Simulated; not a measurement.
# Os: a two-dimensional strain map, part 2 of 2

The task, for Os: map the energy over biaxial and axial strain.

DFT r2SCAN, scalar-relativistic, plane waves, PAW. Earlier steps stand in the parts before.

## Step 18: p = 0.000, q = 0.015

input.yaml reads:

```yaml
crystal:
  lattice:
    - [0.0, 1.945, 1.974175]
    - [1.945, 0.0, 1.974175]
    - [1.945, 1.945, 0.0]
  atoms:
    - { symbol: Os, position: [0.0, 0.0, 0.0] }
basis:
  ecutwfc: 500
kpoints:
  mp_grid: { grid: [20, 20, 20] }
hamiltonian:
  xc: r2scan
scf:
  occupations: { method: gaussian, width: 0.15 }
output:
  forces: true
  stress: true
  eigenvalues: true
```

On the command line:

```
$ dft run input.yaml --threads 1 --pin off --max-ram 2560MiB --backend cpu --events-out ev --progress --plain --runs-dir out
```

The log of the run, shortened:

```text
Warning: RAYON_NUM_THREADS=1 ignored (pool sized by the plan → 1); use --threads N
[...]
Pseudopotentials: kind: paw
Pseudopotential: Os, paw, valence charge 16, recommended cutoff 500 eV (meta_gga), Os.paw
Functional definition: r2SCAN
[...]
Crystal: 1 atoms, lattice volume = 14.937 Å³
Basis set: ecut = 500 eV, 363 PW (Γ), exchange–correlation on 96×96×96 points (64 copies of the dense FFT grid, shifted against one another)
[...]
--- Forces (eV/Å), atoms counted from 1 ---
  atom   1  Os    -0.00000000     0.00000000    -0.00000000
[...]
--- Stress (GPa, compression-positive) ---
      -20.362719       0.000000       0.000000
        0.000000     -20.362719       0.000000
        0.000000       0.000000     -24.316395
  P = ⅓ Tr σ = -21.6806 GPa (-216.806 kbar)
--- Band table (eV; the first three rows and the last of 641) ---
  k-point 0: bands = ["-64.7039", "-23.0066", "-23.0031", "-23.0031", "12.9828", "20.7548", "20.9736", "20.9736", "23.6109", "23.8858", "37.7330", "43.1031"]
[...]
```

It took 15 s on 1 thread of Arm Neoverse V1, shared host; peak memory 0.46 GiB.

## Step 19: Point p = 0.015, q = -0.030

Edit input.yaml of step 18 so:

```diff
@@ -2,5 +2,5 @@
   lattice:
-    - [0.0, 1.945, 1.974175]
-    - [1.945, 0.0, 1.974175]
-    - [1.945, 1.945, 0.0]
+    - [0.0, 1.974175, 1.88665]
+    - [1.974175, 0.0, 1.88665]
+    - [1.974175, 1.974175, 0.0]
   atoms:
```

On the command line:

```
$ dft run input.yaml --threads 1 --pin off --max-ram 2560MiB --backend cpu --events-out ev --progress --plain --runs-dir out
```

The log of the run, shortened:

```text
[...]
SCF converged after 6 iterations
Free energy (F): -11397.427105 eV
[...]
E sigma→0 (E₀):  -11397.422048 eV
Entropy (-TS):   -0.010114 eV (-10.114 meV/atom)
Fermi energy:    24.201835 eV
[...]
--- Forces (eV/Å), atoms counted from 1 ---
  atom   1  Os     0.00000000     0.00000000    -0.00000000
[...]
--- Stress (GPa, compression-positive) ---
      -21.210069       0.000000       0.000000
        0.000000     -21.210069       0.000000
        0.000000       0.000000      -6.504063
  P = ⅓ Tr σ = -16.3081 GPa (-163.081 kbar)
--- Band table (eV; the first three rows and the last of 641) ---
  k-point 0: bands = ["-64.2629", "-22.5487", "-22.5487", "-22.5352", "13.3056", "21.0920", "21.0920", "21.7366", "23.7871", "24.5998", "38.2030", "43.4384"]
[...]
```

Wall time 15 s (1 thread of Arm Neoverse V1, shared host); peak memory 0.44 GiB.

## Step 20: At p = 0.015, q = 0.000

Edit input.yaml of step 19 so:

```diff
@@ -2,4 +2,4 @@
   lattice:
-    - [0.0, 1.974175, 1.88665]
-    - [1.974175, 0.0, 1.88665]
+    - [0.0, 1.974175, 1.945]
+    - [1.974175, 0.0, 1.945]
     - [1.974175, 1.974175, 0.0]
```

On the command line:

```
$ dft run input.yaml --threads 1 --pin off --max-ram 2560MiB --backend cpu --events-out ev --progress --plain --runs-dir out
```

The log of the run, shortened:

```text
[...]
SCF converged after 6 iterations
Free energy (F): -11397.383396 eV
[...]
E sigma→0 (E₀):  -11397.377523 eV
Entropy (-TS):   -0.011745 eV (-11.745 meV/atom)
Fermi energy:    23.314853 eV
[...]
--- Forces (eV/Å), atoms counted from 1 ---
  atom   1  Os     0.00000000     0.00000000     0.00000000
[...]
--- Stress (GPa, compression-positive) ---
      -27.448016       0.000000       0.000000
        0.000000     -27.448016       0.000000
        0.000000       0.000000     -23.521291
  P = ⅓ Tr σ = -26.1391 GPa (-261.391 kbar)
--- Band table (eV; the first three rows and the last of 641) ---
  k-point 0: bands = ["-65.1199", "-23.4381", "-23.4381", "-23.4354", "12.6804", "20.4599", "20.4599", "20.6708", "23.1806", "23.4427", "37.3220", "42.7713"]
[...]
```

Run time: 16 s. Hardware: 1 thread of Arm Neoverse V1, shared host; peak memory 0.46 GiB.

## Step 21: At p = 0.015, q = 0.030

Edit input.yaml of step 20 so:

```diff
@@ -2,4 +2,4 @@
   lattice:
-    - [0.0, 1.974175, 1.945]
-    - [1.974175, 0.0, 1.945]
+    - [0.0, 1.974175, 2.00335]
+    - [1.974175, 0.0, 2.00335]
     - [1.974175, 1.974175, 0.0]
```

On the command line:

```
$ dft run input.yaml --threads 1 --pin off --max-ram 2560MiB --backend cpu --events-out ev --progress --plain --runs-dir out
```

The log of the run, shortened:

```text
[...]
SCF converged after 6 iterations
Free energy (F): -11397.297785 eV
[...]
E sigma→0 (E₀):  -11397.291705 eV
Entropy (-TS):   -0.012159 eV (-12.159 meV/atom)
Fermi energy:    22.473961 eV
[...]
--- Forces (eV/Å), atoms counted from 1 ---
  atom   1  Os     0.00000000     0.00000000    -0.00000000
[...]
--- Stress (GPa, compression-positive) ---
      -32.837423       0.000000       0.000000
        0.000000     -32.837423       0.000000
        0.000000       0.000000     -36.292936
  P = ⅓ Tr σ = -33.9893 GPa (-339.893 kbar)
--- Band table (eV; the first three rows and the last of 641) ---
  k-point 0: bands = ["-65.9294", "-24.2799", "-24.2769", "-24.2769", "12.0961", "19.6719", "19.8766", "19.8766", "22.3360", "22.5893", "36.5186", "41.6682"]
[...]
```

It took 16 s on 1 thread of Arm Neoverse V1, shared host; peak memory 0.47 GiB.

## Step 22: p = 0.030, q = -0.015

Edit input.yaml of step 21 so:

```diff
@@ -2,5 +2,5 @@
   lattice:
-    - [0.0, 1.974175, 2.00335]
-    - [1.974175, 0.0, 2.00335]
-    - [1.974175, 1.974175, 0.0]
+    - [0.0, 2.00335, 1.915825]
+    - [2.00335, 0.0, 1.915825]
+    - [2.00335, 2.00335, 0.0]
   atoms:
@@ -19 +19,5 @@
   eigenvalues: true
+  write_density: true
+  write_potential: true
+  elf: true
+  volumetric_format: npy
```

On the command line:

```
$ dft run input.yaml --threads 1 --pin off --max-ram 2560MiB --backend cpu --events-out ev --progress --plain --runs-dir out
```

The log of the run, shortened:

```text
[...]
SCF converged after 6 iterations
Free energy (F): -11397.329642 eV
[...]
E sigma→0 (E₀):  -11397.324277 eV
Entropy (-TS):   -0.010730 eV (-10.730 meV/atom)
Fermi energy:    22.903851 eV
[...]
--- Forces (eV/Å), atoms counted from 1 ---
  atom   1  Os     0.00000000    -0.00000000     0.00000000
[...]
--- Stress (GPa, compression-positive) ---
      -34.092243       0.000000      -0.000000
        0.000000     -34.092243      -0.000000
       -0.000000      -0.000000     -21.232546
  P = ⅓ Tr σ = -29.8057 GPa (-298.057 kbar)
--- Band table (eV; the first three rows and the last of 641) ---
  k-point 0: bands = ["-65.5124", "-23.8486", "-23.8486", "-23.8365", "12.3971", "19.9917", "19.9917", "20.5952", "22.5092", "23.2592", "36.9665", "41.9947"]
[...]
```

Wall time 21 s (1 thread of Arm Neoverse V1, shared host); peak memory 0.45 GiB.

The maps below are laid out on this run's own conventional cell (a, b, c = 2.833, 2.833, 3.832 Å).

Density in a lattice plane of the grid's cell (edges 2.83 and 3.83 Å, at 0.000 of the third edge), which holds Os.

Values in e/Å³, 12 rows by 8 columns:
```
7.45 5.93 2.19 0.55 0.35 0.55 2.19 5.93
4.00 2.70 0.98 0.41 0.32 0.41 0.98 2.70
0.87 0.68 0.44 0.33 0.30 0.33 0.44 0.68
0.33 0.32 0.31 0.31 0.32 0.31 0.31 0.32
0.20 0.22 0.27 0.33 0.36 0.33 0.27 0.22
0.17 0.19 0.26 0.34 0.38 0.34 0.26 0.19
0.20 0.22 0.27 0.33 0.36 0.33 0.27 0.22
0.33 0.32 0.31 0.31 0.32 0.31 0.31 0.32
0.87 0.68 0.44 0.33 0.30 0.33 0.44 0.68
4.00 2.70 0.98 0.41 0.32 0.41 0.98 2.70
7.45 5.93 2.19 0.55 0.35 0.55 2.19 5.93
7.65 7.23 3.03 0.65 0.38 0.65 3.03 7.23
```
Columns run along the first of these edges and rows up along the second, over one cell in 8 and 12 even steps from the bottom left corner. Atoms in the plane (fractional): Os at (0.00, 0.00).

ELF in the same plane.

Ten even steps from ' ' (0.17) to '@' (0.70):
```
==**%%@@%%++::::::==::::::++%%@@%%**
%%@@@@%%**--::..::--::..::--**%%@@@@
@@@@%%**==::..::------::..::==**%%@@
##**++--::....::--==--::....::--++**
--::::....::::----==----::::....::::
......::::------======------::::....
......::----------------------::....
    ..::::------------------::::..  
      ..::::------==------::::..    
      ..::::----======----::::..    
      ..::::------==------::::..    
    ..::::------------------::::..  
......::----------------------::....
......::::------======------::::....
--::::....::::----==----::::....::::
##**++--::....::--==--::....::--++**
@@@@%%**==::..::------::..::==**%%@@
%%@@@@%%**--::..::--::..::--**%%@@@@
==**%%@@%%++::::::==::::::++%%@@%%**
  --##@@%%**--::--==--::--**%%@@##--
```
Columns run along the first of these edges and rows up along the second, over one cell in 18 and 20 even steps from the bottom left corner. Atoms in the plane (fractional): Os at (0.00, 0.00).

Both are smooth fields of the valence electrons: close to the nuclei they are not physical.

## Step 23: At p = 0.030, q = 0.015

input.yaml reads:

```yaml
crystal:
  lattice:
    - [0.0, 2.00335, 1.974175]
    - [2.00335, 0.0, 1.974175]
    - [2.00335, 2.00335, 0.0]
  atoms:
    - { symbol: Os, position: [0.0, 0.0, 0.0] }
basis:
  ecutwfc: 500
kpoints:
  mp_grid: { grid: [20, 20, 20] }
hamiltonian:
  xc: r2scan
scf:
  occupations: { method: gaussian, width: 0.15 }
output:
  forces: true
  stress: true
  eigenvalues: true
```

On the command line:

```
$ dft run input.yaml --threads 1 --pin off --max-ram 2560MiB --backend cpu --events-out ev --progress --plain --runs-dir out
```

The log of the run, shortened:

```text
Warning: RAYON_NUM_THREADS=1 ignored (pool sized by the plan → 1); use --threads N
[...]
[... 3 set-up lines as earlier in the session ...]
[...]
Crystal: 1 atoms, lattice volume = 15.846 Å³
Basis set: ecut = 500 eV, 411 PW (Γ), exchange–correlation on 96×96×96 points (64 copies of the dense FFT grid, shifted against one another)
[...]
--- Forces (eV/Å), atoms counted from 1 ---
  atom   1  Os     0.00000000     0.00000000    -0.00000000
[...]
--- Stress (GPa, compression-positive) ---
      -38.564702       0.000000      -0.000000
        0.000000     -38.564702      -0.000000
       -0.000000      -0.000000     -35.128999
  P = ⅓ Tr σ = -37.4195 GPa (-374.195 kbar)
--- Band table (eV; the first three rows and the last of 641) ---
  k-point 0: bands = ["-66.3232", "-24.6868", "-24.6868", "-24.6846", "11.8139", "19.3911", "19.3911", "19.5884", "21.9288", "22.1705", "36.1262", "41.3452"]
[...]
```

It took 16 s on 1 thread of Arm Neoverse V1, shared host; peak memory 0.47 GiB.

## Step 24: At p = -0.015, q = -0.015

Edit input.yaml of step 23 so:

```diff
@@ -2,5 +2,5 @@
   lattice:
-    - [0.0, 2.00335, 1.974175]
-    - [2.00335, 0.0, 1.974175]
-    - [2.00335, 2.00335, 0.0]
+    - [0.0, 1.915825, 1.915825]
+    - [1.915825, 0.0, 1.915825]
+    - [1.915825, 1.915825, 0.0]
   atoms:
```

On the command line:

```
$ dft run input.yaml --threads 1 --pin off --max-ram 2560MiB --backend cpu --events-out ev --progress --plain --runs-dir out
```

The log of the run, shortened:

```text
[...]
SCF converged after 6 iterations
Free energy (F): -11397.480882 eV
[...]
E sigma→0 (E₀):  -11397.475450 eV
Entropy (-TS):   -0.010864 eV (-10.864 meV/atom)
Fermi energy:    25.560096 eV
[...]
--- Forces (eV/Å), atoms counted from 1 ---
  atom   1  Os    -0.00000000     0.00000000     0.00000000
[...]
--- Stress (GPa, compression-positive) ---
        0.216343       0.000000       0.000000
        0.000000       0.216343      -0.000000
        0.000000       0.000000       0.216343
  P = ⅓ Tr σ = 0.2163 GPa (2.163 kbar)
--- Band table (eV; the first three rows and the last of 256) ---
  k-point 0: bands = ["-62.9639", "-21.1869", "-21.1869", "-21.1869", "14.2641", "22.4458", "22.4458", "22.4458", "25.5783", "25.5783", "39.4364", "45.4745"]
[...]
```

Run time: 6.5 s. Hardware: 1 thread of Arm Neoverse V1, shared host; peak memory 0.35 GiB.

## Step 25: At p = -0.015, q = 0.015

Edit input.yaml of step 24 so:

```diff
@@ -2,4 +2,4 @@
   lattice:
-    - [0.0, 1.915825, 1.915825]
-    - [1.915825, 0.0, 1.915825]
+    - [0.0, 1.915825, 1.974175]
+    - [1.915825, 0.0, 1.974175]
     - [1.915825, 1.915825, 0.0]
@@ -19 +19,5 @@
   eigenvalues: true
+  write_density: true
+  write_potential: true
+  elf: true
+  volumetric_format: npy
```

On the command line:

```
$ dft run input.yaml --threads 1 --pin off --max-ram 2560MiB --backend cpu --events-out ev --progress --plain --runs-dir out
```

The log of the run, shortened:

```text
[...]
SCF converged after 6 iterations
Free energy (F): -11397.457245 eV
[...]
E sigma→0 (E₀):  -11397.452081 eV
Entropy (-TS):   -0.010329 eV (-10.329 meV/atom)
Fermi energy:    24.644289 eV
[...]
--- Forces (eV/Å), atoms counted from 1 ---
  atom   1  Os    -0.00000000     0.00000000     0.00000000
[...]
--- Stress (GPa, compression-positive) ---
       -8.251381       0.000000       0.000000
        0.000000      -8.251381       0.000000
        0.000000       0.000000     -17.601466
  P = ⅓ Tr σ = -11.3681 GPa (-113.681 kbar)
--- Band table (eV; the first three rows and the last of 641) ---
  k-point 0: bands = ["-63.8430", "-22.1136", "-22.1022", "-22.1022", "13.6142", "21.3662", "21.8246", "21.8246", "24.3532", "24.9407", "38.5941", "43.7759"]
[...]
```

It took 20 s on 1 thread of Arm Neoverse V1, shared host; peak memory 0.44 GiB.

Axes a, b and c in the maps are those of this run's conventional cell (a, b, c = 2.709, 2.709, 3.948 Å).

Density in a lattice plane of the grid's cell (edges 2.71 and 3.95 Å, at 0.000 of the third edge), which holds Os.

Ten even steps from '0' (0.19 e/Å³) to '9' (7.88 e/Å³):
```
9986310000013689
9864210000012468
5532100000001235
2211000000000112
0000000000000000
0000000000000000
0000000000000000
0000000000000000
0000000000000000
0000000000000000
0000000000000000
0000000000000000
0000000000000000
0000000000000000
0000000000000000
2211000000000112
5532100000001235
9864210000012468
9986310000013689
9997410000014799
```
Columns run along the first of these edges and rows up along the second, over one cell in 16 and 20 even steps from the bottom left corner. Atoms in the plane (fractional): Os at (0.00, 0.00).

ELF in the same plane.

Ten even steps from '0' (0.18) to '9' (0.71):
```
4689742232247986
9998521232125899
9985311232113589
6642112333211246
2211223343322112
1112334333433211
1122333333333221
0112333333333211
0011233333332110
0001233444332100
0011233333332110
0112333333333211
1122333333333221
1112334333433211
2211223343322112
6642112333211246
9985311232113589
9998521232125899
4689742232247986
0379852242258973
```
Columns run along the first of these edges and rows up along the second, over one cell in 16 and 20 even steps from the bottom left corner. Atoms in the plane (fractional): Os at (0.00, 0.00).

Both are smooth fields of the valence electrons: close to the nuclei they are not physical.

## Step 26: Point p = 0.015, q = -0.015

input.yaml reads:

```yaml
crystal:
  lattice:
    - [0.0, 1.974175, 1.915825]
    - [1.974175, 0.0, 1.915825]
    - [1.974175, 1.974175, 0.0]
  atoms:
    - { symbol: Os, position: [0.0, 0.0, 0.0] }
basis:
  ecutwfc: 500
kpoints:
  mp_grid: { grid: [20, 20, 20] }
hamiltonian:
  xc: r2scan
scf:
  occupations: { method: gaussian, width: 0.15 }
output:
  forces: true
  stress: true
  eigenvalues: true
```

On the command line:

```
$ dft run input.yaml --threads 1 --pin off --max-ram 2560MiB --backend cpu --events-out ev --progress --plain --runs-dir out
```

The log of the run, shortened:

```text
[...]
SCF converged after 6 iterations
Free energy (F): -11397.411296 eV
[...]
E sigma→0 (E₀):  -11397.405833 eV
Entropy (-TS):   -0.010927 eV (-10.927 meV/atom)
Fermi energy:    23.751736 eV
[...]
--- Forces (eV/Å), atoms counted from 1 ---
  atom   1  Os     0.00000000    -0.00000000     0.00000000
[...]
--- Stress (GPa, compression-positive) ---
      -24.451399       0.000000       0.000000
        0.000000     -24.451399       0.000000
        0.000000       0.000000     -15.588687
  P = ⅓ Tr σ = -21.4972 GPa (-214.972 kbar)
--- Band table (eV; the first three rows and the last of 641) ---
  k-point 0: bands = ["-64.6983", "-23.0005", "-23.0005", "-22.9933", "12.9875", "20.7690", "20.7690", "21.1947", "23.4816", "24.0150", "37.7523", "43.1030"]
[...]
```

Run time: 16 s. Hardware: 1 thread of Arm Neoverse V1, shared host; peak memory 0.46 GiB.

## Step 27: Point p = 0.015, q = 0.015

Edit input.yaml of step 26 so:

```diff
@@ -2,4 +2,4 @@
   lattice:
-    - [0.0, 1.974175, 1.915825]
-    - [1.974175, 0.0, 1.915825]
+    - [0.0, 1.974175, 1.974175]
+    - [1.974175, 0.0, 1.974175]
     - [1.974175, 1.974175, 0.0]
```

On the command line:

```
$ dft run input.yaml --threads 1 --pin off --max-ram 2560MiB --backend cpu --events-out ev --progress --plain --runs-dir out
```

The log of the run, shortened:

```text
Warning: RAYON_NUM_THREADS=1 ignored (pool sized by the plan → 1); use --threads N
[...]
[... 3 set-up lines as earlier in the session ...]
[...]
Crystal: 1 atoms, lattice volume = 15.388 Å³
Basis set: ecut = 500 eV, 387 PW (Γ), exchange–correlation on 96×96×96 points (64 copies of the dense FFT grid, shifted against one another)
[...]
--- Forces (eV/Å), atoms counted from 1 ---
  atom   1  Os    -0.00000000    -0.00000000    -0.00000000
[...]
--- Stress (GPa, compression-positive) ---
      -30.284228       0.000000       0.000000
       -0.000000     -30.284228       0.000000
        0.000000      -0.000000     -30.284228
  P = ⅓ Tr σ = -30.2842 GPa (-302.842 kbar)
--- Band table (eV; the first three rows and the last of 256) ---
  k-point 0: bands = ["-65.5298", "-23.8633", "-23.8633", "-23.8633", "12.3835", "20.1631", "20.1631", "20.1631", "22.8831", "22.8831", "36.9111", "42.4425"]
[...]
```

Wall time 7.2 s (1 thread of Arm Neoverse V1, shared host); peak memory 0.38 GiB.

## Step 28: All points together

Energy above the undisturbed cell in meV/atom; points alike by symmetry are filled in, and a dash was not computed:

```
 p \ q  -0.030  -0.015  0.000  0.015  0.030
-0.030     6.1   -14.8  -21.6  -15.0    4.1
-0.015   -28.5   -35.5  -29.6  -11.9   17.2
 0.000   -22.9   -17.7    0.0   28.5   66.9
 0.015    18.3    34.1   62.0  100.3  147.6
 0.030    90.7   115.7  152.3  199.1  254.5
```

Pressure in GPa:

```csv
p \ q,-0.030,-0.015,0.000,0.015,0.030
-0.030,21.8,14.1,7.2,0.9,-4.7
-0.015,7.0,0.2,-5.9,-11.4,-16.3
0.000,-5.6,-11.6,-16.9,-21.7,-26.0
0.015,-16.3,-21.5,-26.1,-30.3,-34.0
0.030,-25.3,-29.8,-33.8,-37.4,-40.6
```

## Step 29: Outcome

This closing draws on all 2 parts.

| quantity | value |
| --- | --- |
| highest point | 254.5 meV/atom at (p, q) = (0.030, 0.030) |
| lowest point away from the origin | -35.5 meV/atom at (-0.015, -0.015) |

In words: Of the points run, the lowest is (-0.015, -0.015), 35.5 meV/atom below the undisturbed cell, which was taken as given and not relaxed at this level. At |p| = |q| = 0.030, points where p and q have the same sign cost 130.3 meV/atom on average, those of opposite sign 47.4: stretching in the plane is cheaper with a contraction along z. The runs treat Os without spin-orbit coupling.
